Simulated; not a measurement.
# MnPt3: debugging inputs

The task, for MnPt3: alter the input in ways that users do by mistake, and trace each outcome to its cause.

Computed with an electronic-structure code (DFT r2SCAN, scalar-relativistic, plane waves, PAW, unless a step's input says otherwise).

2 further runs of the same task are left out: 1 that didn't finish, 1 set aside as unsound or not needed. Runs told in other sessions of the task aren't counted.

**1. Starting point**

It takes space group Pm-3m (No. 221, cubic). The conventional cell has a = 3.897 Å, b = 3.897 Å, c = 3.897 Å, α = 90.00°, β = 90.00°, γ = 90.00°. Mn (site symmetry m-3m) has 12 Pt at 2.76 Å in its first shell of neighbours. Around Pt (site symmetry 4/mmm) lie 4 Mn at 2.76 Å and 8 Pt at 2.76 Å.

Coordinates:

```cif
data_structure
_symmetry_space_group_name_H-M 'Pm-3m'
_symmetry_Int_Tables_number 221
_cell_length_a 3.8970
_cell_length_b 3.8970
_cell_length_c 3.8970
_cell_angle_alpha 90.000
_cell_angle_beta 90.000
_cell_angle_gamma 90.000
_cell_volume 59.18
loop_
_atom_site_label
_atom_site_type_symbol
_atom_site_symmetry_multiplicity
_atom_site_Wyckoff_symbol
_atom_site_fract_x
_atom_site_fract_y
_atom_site_fract_z
_atom_site_occupancy
Mn1 Mn 1 a 0.00000 0.00000 0.00000 1
Pt1 Pt 3 c 0.00000 0.50000 0.50000 1
```

The structure comes from the Crystallography Open Database; it is used as listed.

**2. The base input**

Input file input.yaml:

```yaml
crystal:
  lattice:
    - [3.897, 0.0, 0.0]
    - [0.0, 3.897, 0.0]
    - [0.0, 0.0, 3.897]
  atoms:
    - { symbol: Mn, position: [0.0, 0.0, 0.0], spin: 4.45 }
    - { symbol: Pt, position: [0.0, 0.5, 0.5], spin: 0.27 }
    - { symbol: Pt, position: [0.5, 0.0, 0.5], spin: 0.27 }
    - { symbol: Pt, position: [0.5, 0.5, 0.0], spin: 0.27 }
basis:
  ecutwfc: 500
kpoints:
  mp_grid: { grid: [12, 12, 12] }
hamiltonian:
  xc: r2scan
scf:
  occupations: { method: gaussian, width: 0.1 }
output:
  forces: true
  stress: true
  eigenvalues: true
  populations: true
magnetization:
  spin_polarized: true
```

It was run beforehand and gave: -10379.1042 eV/atom at zero smearing, pressure 2.13 GPa, largest force 0.000 eV/Å, no gap on the mesh, site moments Mn +4.04, Pt +0.19 (×3) μB, in 19 SCF cycles and 39 s.


**3. Trial 1: an altered input**

Input file input.yaml:

```yaml
crystal:
  lattice:
    - [3.897, 0.0, 0.0]
    - [0.0, 3.897, 0.0]
    - [0.0, 0.0, 3.897]
  atoms:
    - { symbol: Mn, position: [0.0, 0.0, 0.0], spin: 0.01 }
    - { symbol: Pt, position: [0.0, 0.5, 0.5], spin: 0.01 }
    - { symbol: Pt, position: [0.5, 0.0, 0.5], spin: 0.01 }
    - { symbol: Pt, position: [0.5, 0.5, 0.0], spin: 0.01 }
basis:
  ecutwfc: 500
kpoints:
  mp_grid: { grid: [12, 12, 12] }
hamiltonian:
  xc: r2scan
scf:
  occupations: { method: gaussian, width: 0.1 }
  lower_state_search: "off"
output:
  forces: true
  stress: true
  eigenvalues: true
  populations: true
magnetization:
  spin_polarized: true
```

Run with:

```
$ dft run input.yaml --threads 1 --pin off --max-ram 2560MiB --backend cpu --events-out ev --progress --plain --runs-dir out
```

Log, shortened:

```text
Warning: RAYON_NUM_THREADS=1 ignored (pool sized by the plan → 1); use --threads N
[...]
Pseudopotentials: kind: paw
Pseudopotential: Mn, paw, valence charge 15, recommended cutoff 500 eV (meta_gga), Mn.paw
Pseudopotential: Pt, paw, valence charge 18, recommended cutoff 500 eV (meta_gga), Pt.paw
Functional definition: r2SCAN
[...]
Crystal: 4 atoms, lattice volume = 59.182 Å³
Basis set: ecut = 500 eV, 1503 PW (Γ), exchange–correlation on 120×120×120 points (64 copies of the dense FFT grid, shifted against one another)
Bands: 42, of which v1, the nominal top of the filled ones, is band 35 counted from 1 (34 counted from 0)
Symmetry: 48 space group operations
Space group: Pm-3m (ITA 221), of the structure as read, at distance tolerance 3.9e-5 Å
Magnetic group: BNS 221.92 (UNI 1594), of the structure as read, at distance tolerance 3.9e-5 Å
k-points: 84 of 1728
[...]
Starting moments: Σ|m| = 0.04 μB on 4 of 4 sites
[...]
SCF iter   1: F=-41338.387045 eV  HF=-41530.030127 eV  |F-HF|=1.92e2  |Δ(HF+E_count)|=         —  Δρ=2.47e-1 (↑2.47e-1 ↓2.47e-1)  dr2=2.04e2  dr2_τ=1.03e0  dr2_m=1.01e-4  M=0.019 μB ∫|m|=0.019 μB  β_m=0.30  ethr=3.10e-3  ⟨swp⟩=5.6  Hψ=22842  notcnv=0
[...]
spin=Collinear: Kerker preconditioning applied to the charge; magnetization (m = ρ↑ − ρ↓) channel mixes plain (no charge-response kernel on spin).
[...]
this state was not tested for a lower state beside it, because the mixer in use, unlike msr1, does not test its closes by its own steps (another_mixer; see scf.mixing.algorithm and scf.lower_state_search)
SCF converged after 29 iterations
Magnetization: 4.5519 μB (36.7759 up, 32.2241 down)
Absolute magnetization: 4.9489 μB (∫|ρ↑−ρ↓|, with the PAW one-centre terms)
Spin contamination: 0.2745 ħ² per cell (⟨S²⟩ above its minimum at these occupations)
Per-site moments (μB) at R_I (Å): [(4.0388929159050235, 1.1366829895921402), (0.19403875720756567, 1.1366829895921402), (0.1940387572075665, 1.1366829895921402), (0.1940387572075647, 1.1366829895921402)]
Free energy (F): -41516.424458 eV
[...]
E sigma→0 (E₀):  -41516.416870 eV
Entropy (-TS):   -0.015175 eV (-3.794 meV/atom)
Fermi energy:    21.323167 eV
[...]
--- Forces (eV/Å), atoms counted from 1 ---
  atom   1  Mn    -0.00000000    -0.00000000    -0.00000000
  atom   2  Pt     0.00000000     0.00000000    -0.00000000
  atom   3  Pt     0.00000000    -0.00000000     0.00000000
  atom   4  Pt     0.00000000     0.00000000    -0.00000000
[...]
--- Stress (GPa, compression-positive) ---
        2.125292       0.000000       0.000000
        0.000000       2.125292       0.000000
        0.000000       0.000000       2.125292
  P = ⅓ Tr σ = 2.1253 GPa (21.253 kbar)
--- Band table (eV; the first three rows and the last of 168) ---
[...]
--- Löwdin populations: 4 sites ---
  site symbol       q [e]    m [muB]
     0     Mn     14.3469     4.1214
     1     Pt     18.0031     0.1813
     2     Pt     18.0031     0.1813
     3     Pt     18.0031     0.1813
  spilling = 0.009332 (of n_electrons = 69.000000)
```

Run time: 51 s. Hardware: 1 thread of AMD EPYC 9R45 (Zen 5), shared host; peak memory 0.78 GiB.

Here the alteration, starting moments far too small, leaves energy and pressure where they were (within 1 meV/atom and 0.3 GPa).

**4. Trial 2: the input is changed**

Input file input.yaml:

```yaml
crystal:
  lattice:
    - [3.897, 0.0, 0.0]
    - [0.0, 3.897, 0.0]
    - [0.0, 0.0, 3.897]
  atoms:
    - { symbol: Mn, position: [0.0, 0.0, 0.0], spin: 4.44 }
    - { symbol: Pt, position: [0.0, 0.5, 0.5], spin: 0.21 }
    - { symbol: Pt, position: [0.5, 0.0, 0.5], spin: 0.21 }
    - { symbol: Pt, position: [0.5, 0.5, 0.0], spin: 0.21 }
basis:
  ecutwfc: 30
kpoints:
  mp_grid: { grid: [12, 12, 12] }
hamiltonian:
  xc: r2scan
scf:
  occupations: { method: gaussian, width: 0.1 }
  max_iter: 73
output:
  forces: true
  stress: true
  eigenvalues: true
  populations: true
magnetization:
  spin_polarized: true
```

Run with:

```
$ dft run input.yaml --threads 1 --pin off --max-ram 2560MiB --backend cpu --events-out ev --progress --plain --runs-dir out
```

Log:

```text
Error: inconsistent input (basis.ecutwfc, kpoints): the smallest per-k basis holds n_pw = 20 plane waves (k-point 6, counted from 0 among those solved) but the deck needs at least 38 band(s) per channel, and no run solves more bands than the smallest per-k basis has plane waves; raise basis.ecutwfc until the smallest per-k basis, which caps the automatic band count, holds at least 38 plane waves
```

Wall time 0.15 s (1 thread of AMD EPYC 9R45 (Zen 5), shared host); peak memory 0.11 GiB.

Cause: The input was turned down. The fault is a cutoff meant in rydberg typed as eV. A bare number is read in eV; 1 Ry is 13.606 eV. The cure is a cutoff in eV, here the recommended one.

**5. Trial 3**

Input file input.yaml:

```yaml
crystal:
  lattice:
    - [3.897, 0.0, 0.0]
    - [0.0, 3.897, 0.0]
    - [0.0, 0.0, 3.897]
  atoms:
    - { symbol: Mn, position: [0.0, 0.0, 0.0], spin: 4.44 }
    - { symbol: Pt, position: [0.0, 0.5, 0.5], spin: 0.21 }
    - { symbol: Pt, position: [0.5, 0.0, 0.5], spin: 0.21 }
    - { symbol: Pt, position: [0.5, 0.5, 0.0], spin: 0.21 }
basis:
  ecutwfc: 500
kpoints:
  mp_grid: { grid: [12, 12, 12] }
hamiltonian:
  xc: r2scan
scf:
  occupations: { method: gaussian, width: 0.1 }
  n_extra_bands: 0
output:
  forces: true
  stress: true
  eigenvalues: true
  populations: true
magnetization:
  spin_polarized: true
```

Run with:

```
$ dft run input.yaml --threads 1 --pin off --max-ram 2560MiB --backend cpu --events-out ev --progress --plain --runs-dir out
```

Log:

```text
Error: inconsistent input (scf.n_extra_bands): n_bands = 35 cannot host the net starting moment |Σ_I m_I| = 5.0700 μB: with N_el = 69 the majority spin channel must hold (N_el + |M|)/2 = 37.0350 electrons at no more than one per band — at least 38 bands (35 bands cap the reachable moment at 2·n_bands − N_el = 1.0000 μB); raise scf.n_extra_bands until at least 38 bands are solved (omitted, it auto-derives to 45)
```

Run time: 0.16 s. Hardware: 1 thread of AMD EPYC 9R45 (Zen 5), shared host; peak memory 0.11 GiB.

**Diagnosis.** The input was turned down. The fault is too few bands for the starting moment. The majority spin channel needs (N + |M|)/2 bands for N electrons and a moment M. Remedy: more bands, as the default count gives.

**6. Trial 4**

Input file input.yaml:

```yaml
crystal:
  lattice:
    - [3.897, 0.0, 0.0]
    - [0.0, 3.897, 0.0]
    - [0.0, 0.0, 3.897]
  atoms:
    - { symbol: Mn, position: [0.0, 0.0, 0.0], spin: 4.44 }
    - { symbol: Pt, position: [0.0, 0.5, 0.5], spin: 0.21 }
    - { symbol: Pt, position: [0.5, 0.0, 0.5], spin: 0.21 }
    - { symbol: Pt, position: [0.5, 0.5, 0.0], spin: 0.21 }
basis:
  ecutwfc: 500
kpoints:
  mp_grid: { grid: [12, 12, 12] }
hamiltonian:
  xc: r2scan
scf:
  occupations: { method: gaussian, width: 0.1 }
  max_iter: 2
  convergence: { accept_max_iter: true }
  initial_density: { chi_scale: 0, normalization: atom }
output:
  forces: true
  stress: true
  eigenvalues: true
  populations: true
magnetization:
  spin_polarized: true
```

Run with:

```
$ dft run input.yaml --threads 1 --pin off --max-ram 2560MiB --backend cpu --events-out ev --progress --plain --runs-dir out
```

Log:

```text
Warning: output.stress: scf.convergence.accept_max_iter lets an SCF close with its threshold on dr2 unmet. What such a close leaves in the stress no threshold then bounds, and a free energy that looks settled does not show it. To mend it, remove scf.convergence.accept_max_iter
settings of this run that can trade accuracy for cost: scf.convergence.accept_max_iter: true. Do not mix this run's numbers with those of runs without the same settings; the input reference describes each key
Warning: RAYON_NUM_THREADS=1 ignored (pool sized by the plan → 1); use --threads N
Engine: dft, x86_64-unknown-linux-gnu
Pseudopotentials: kind: paw
Pseudopotential: Mn, paw, valence charge 15, recommended cutoff 500 eV (meta_gga), Mn.paw
Pseudopotential: Pt, paw, valence charge 18, recommended cutoff 500 eV (meta_gga), Pt.paw
Functional definition: r2SCAN
  parameter k0 = 0.174
  parameter k1 = 0.065
  parameter a1 = 4.9479
  exchange = r2scan_x(k0 = k0, k1 = k1, a1 = a1)
  correlation = r2scan_c
Crystal: 4 atoms, lattice volume = 59.182 Å³
Basis set: ecut = 500 eV, 1503 PW (Γ), exchange–correlation on 120×120×120 points (64 copies of the dense FFT grid, shifted against one another)
Bands: 45, of which v1, the nominal top of the filled ones, is band 35 counted from 1 (34 counted from 0)
Symmetry: 48 space group operations
Space group: Pm-3m (ITA 221), of the structure as read, at distance tolerance 3.9e-5 Å
Magnetic group: BNS 221.92 (UNI 1594), of the structure as read, at distance tolerance 3.9e-5 Å
k-points: 84 of 1728
Non-local potential: Mn, projectors of the file, l = 0: 3, l = 1: 2, l = 2: 3, l = 3: 1
Non-local potential: Pt, projectors of the file, l = 0: 3, l = 1: 2, l = 2: 2, l = 3: 1
PAW form: soft (Blöchl's): semilocal exchange-correlation on the pseudo side does not see the compensation charge
PAW frozen core: Mn, regenerated for the run's functional (the file was generated under x = pbe(κ = 0.804, μ = 0.2195149727645171), c = pbe(β = 0.06672455060314922))
PAW frozen core: Pt, regenerated for the run's functional (the file was generated under x = pbe(κ = 0.804, μ = 0.2195149727645171), c = pbe(β = 0.06672455060314922))
PAW one-centre angular grid: Mn, 590 points (default); XC on 160 Gauss nodes
PAW one-centre angular grid: Pt, 590 points (default); XC on 160 Gauss nodes
Initial density: superposition of atomic densities (neutral atoms: chi_scale 0, normalization atom)
Starting moments: Σ|m| = 5.07 μB on 4 of 4 sites
Initial wavefunctions: pseudopotential atomic-orbital guess
Functional: x = r2scan, c = r2scan; τ floored in thin density (d = 2e-4 eV/Å³)
SCF iter   1: F=—  HF=-41516.708473 eV  |F-HF|=—  |Δ(HF+E_count)|=         —  Δρ=4.21e-2 (↑3.94e-2 ↓4.21e-2)  dr2=3.96e0  dr2_τ=4.31e-2  dr2_m=2.82e-2  M=4.480 μB ∫|m|=4.664 μB  β_m=1.00  ethr=3.10e-3  ⟨swp⟩=7.4  Hψ=76761  notcnv=0
Mixer restart at iter 1: flushing history
preconditioner: auto → Kerker (q_TF=auto, 2.799 Å⁻¹)  [metal: Δε(μ)=0.006 eV  Ē_g=9.943 eV  σ=0.100 eV  W_gap=0.03  n_scr=26 (ndim 8)  ℏωp=29.4 eV  f_vac=0.000  D(μ)=3.08/eV (n_scr^D=26)]
spin=Collinear: Kerker preconditioning applied to the charge; magnetization (m = ρ↑ − ρ↓) channel mixes plain (no charge-response kernel on spin).
SCF iter   2: F=-41513.361574 eV  HF=-41516.851501 eV  |F-HF|=3.49e0  |Δ(HF+E_count)|=   1.43e-1  Δρ=4.38e-2 (↑3.31e-2 ↓4.38e-2)  dr2=4.44e0  dr2_τ=3.99e-2  dr2_m=2.15e-2  M=4.476 μB ∫|m|=4.733 μB  ethr=3.10e-3  ⟨swp⟩=6.2  Hψ=55095  notcnv=0
stopped at the declared iteration budget: scf.max_iter = 2 spent with dr2 = 4.4e0 eV against the standard gate 1.0e-7 eV (scf.convergence.accept_max_iter; the run is reported unconverged — every observable carries the unconverged density's error)
SCF 1 stopped at its iteration budget after 2 iterations (unconverged): F = -41513.361574 eV  dr2 = 4.44e0
SCF stopped at the declared iteration budget after 2 iterations (unconverged)
the last check of whether an eigenvalue changes by more than its tolerance under the output density was not made (not_closed_by_the_thresholds)
Magnetization: 4.4761 μB (36.7380 up, 32.2620 down)
Absolute magnetization: 4.7341 μB (∫|ρ↑−ρ↓|, with the PAW one-centre terms)
Spin contamination: 0.2108 ħ² per cell (⟨S²⟩ above its minimum at these occupations)
Per-site moments (μB) at R_I (Å): [(3.901499753264211, 1.1366829895921402), (0.20661312699496148, 1.1366829895921402), (0.2066131269949617, 1.1366829895921402), (0.20661312699496165, 1.1366829895921402)]
Free energy (F): -41513.361574 eV
Harris-Foulkes:  -41516.851501 eV  (|F-HF|=3.49e0)
Internal energy: -41513.348655 eV  (E = F + TS)
E sigma→0 (E₀):  -41513.355115 eV
Entropy (-TS):   -0.012920 eV (-3.230 meV/atom)
Fermi energy:    21.933730 eV
--- Per-component energies (eV) ---
  E_band       = -666.191282
  E_kinetic    = 2190.681026
  E_local      = -6207.699874  (includes V_loc(G=0)·N_el)
  E_nonlocal   = 840.549653
  E_hartree    = 2375.569831
  E_xc         = -856.644966
  E_vxc        = -1169.640261  (∫ρ·V_xc dr)
  E_paw        = -29744.495448  (= ΣΔE_a)
  E_vpaw       = -1202.393514  (= ΣTr[D̂ρ^β])
  E_aug_tail   = 0.000465  (compensation charges beyond the density's cutoff)
  E_vtau       = 75.568942  (kinetic-family band-sum trace: ∫τ·v_τ [+ j·A + Jᵃ·Aᵃ] dr)
  E_ewald      = -10110.331814
  E_core_change = -0.977526  (= ΣΔE_core)
  E_smearing   = -0.012920  (= −TS)
  E_closure    = -0.000000  (closes the sum)
  Σ components = -41513.361574   (vs F -41513.361574, Δ=0.00e0)
--- Forces (eV/Å), atoms counted from 1 ---
  atom   1  Mn    -0.00000000     0.00000000     0.00000000
  atom   2  Pt    -0.00000000     0.00000000     0.00000000
  atom   3  Pt    -0.00000000    -0.00000000     0.00000000
  atom   4  Pt    -0.00000000    -0.00000000    -0.00000000
  max |Σ_I F_I| component: 4.99e-22 eV/Å
--- Stress (GPa, compression-positive) ---
       -1.075162      -0.000000       0.000000
        0.000000      -1.075162       0.000000
        0.000000       0.000000      -1.075162
  P = ⅓ Tr σ = -1.0752 GPa (-10.752 kbar)
--- Band table (eV; the first three rows and the last of 168) ---
  k-point 0 ↑: bands = ["-78.1626", "-78.1206", "-78.1205", "-64.2389", "-32.0853", "-32.0853", "-32.0853", "-31.8475", "-31.8475", "-31.8475", "-31.7116", "-31.7116", "-31.7116", "-31.5126", "-31.5126", "-31.5126", "11.5691", "14.6369", "14.8290", "14.8290", "15.2630", "15.2630", "15.2630", "17.8027", "17.8027", "17.8027", "19.2185", "19.2185", "20.8635", "20.8635", "20.8635", "21.2785", "21.2785", "22.0905", "22.7195", "22.7195", "22.7195", "23.4329", "23.4329", "23.4329", "30.5194", "30.5194", "31.9481", "32.9894", "32.9894"]
  k-point 1 ↑: bands = ["-78.1620", "-78.1212", "-78.1206", "-64.2389", "-32.0810", "-32.0810", "-32.0784", "-31.8485", "-31.8485", "-31.8477", "-31.7158", "-31.7135", "-31.7135", "-31.5163", "-31.5141", "-31.5141", "11.6633", "14.6982", "14.8639", "14.8979", "15.2998", "15.3173", "15.3173", "17.7527", "17.8416", "17.8416", "19.1659", "19.2314", "20.6380", "20.6380", "20.8551", "21.1712", "21.2596", "22.0030", "22.2215", "22.2215", "22.7197", "23.0027", "24.1041", "24.1041", "30.4693", "30.6000", "32.1204", "33.0542", "33.0542"]
  k-point 2 ↑: bands = ["-78.1601", "-78.1230", "-78.1205", "-64.2389", "-32.0687", "-32.0687", "-32.0584", "-31.8524", "-31.8524", "-31.8485", "-31.7287", "-31.7183", "-31.7183", "-31.5261", "-31.5182", "-31.5182", "11.9413", "14.8593", "14.9733", "15.0966", "15.4087", "15.4791", "15.4791", "17.6074", "17.9548", "17.9548", "19.0134", "19.2690", "20.0633", "20.0633", "20.8333", "20.8548", "21.1944", "21.6294", "21.6294", "21.7605", "22.0114", "22.7205", "25.1419", "25.1419", "30.3171", "30.3295", "32.9853", "32.9853", "33.1817"]
  k-point 83 ↓: bands = ["-78.0390", "-78.0390", "-78.0390", "-58.3575", "-32.0339", "-31.9041", "-31.9041", "-31.9041", "-31.5770", "-31.5770", "-31.5770", "-31.5558", "-31.5558", "-25.9370", "-25.9370", "-25.9370", "14.9254", "14.9918", "14.9918", "14.9918", "18.0584", "18.0584", "18.0584", "18.9978", "18.9978", "18.9978", "19.7168", "19.7168", "21.1713", "21.1713", "21.1713", "21.6101", "22.3803", "22.3803", "22.3803", "23.7843", "23.7843", "23.7843", "24.0069", "24.0069", "28.0900", "28.0901", "28.0901", "30.4587", "37.0682"]
--- Löwdin populations: 4 sites ---
  site symbol       q [e]    m [muB]
     0     Mn     14.8210     3.8809
     1     Pt     17.8125     0.2265
     2     Pt     17.8125     0.2265
     3     Pt     17.8125     0.2265
  spilling = 0.010744 (of n_electrons = 69.000000)
settings of this run that can trade accuracy for cost: scf.convergence.accept_max_iter: true. Do not mix this run's numbers with those of runs without the same settings; the input reference describes each key
```

Wall time 28 s (1 thread of AMD EPYC 9R45 (Zen 5), shared host); peak memory 0.83 GiB.

What went wrong: The run ended without meeting its threshold. The fault is an unconverged density accepted at the iteration limit. The numbers come from a density that isn't self-consistent. Remedy: a higher limit and no acceptance.

**7. Results**

| quantity | value |
| --- | --- |
| trial 1 | starting moments far too small: converged, no harm here |
| trial 2 | a cutoff meant in rydberg typed as eV: refused |
| trial 3 | too few bands for the starting moment: refused |
| trial 4 | an unconverged density accepted at the iteration limit: not converged |

What this shows: Of the 4 altered inputs in this session: 2 refused, 1 not converged or ended by an error and 1 finished with little harm. The magnetic state reached may not be the lowest one. The runs treat Pt without spin-orbit coupling.
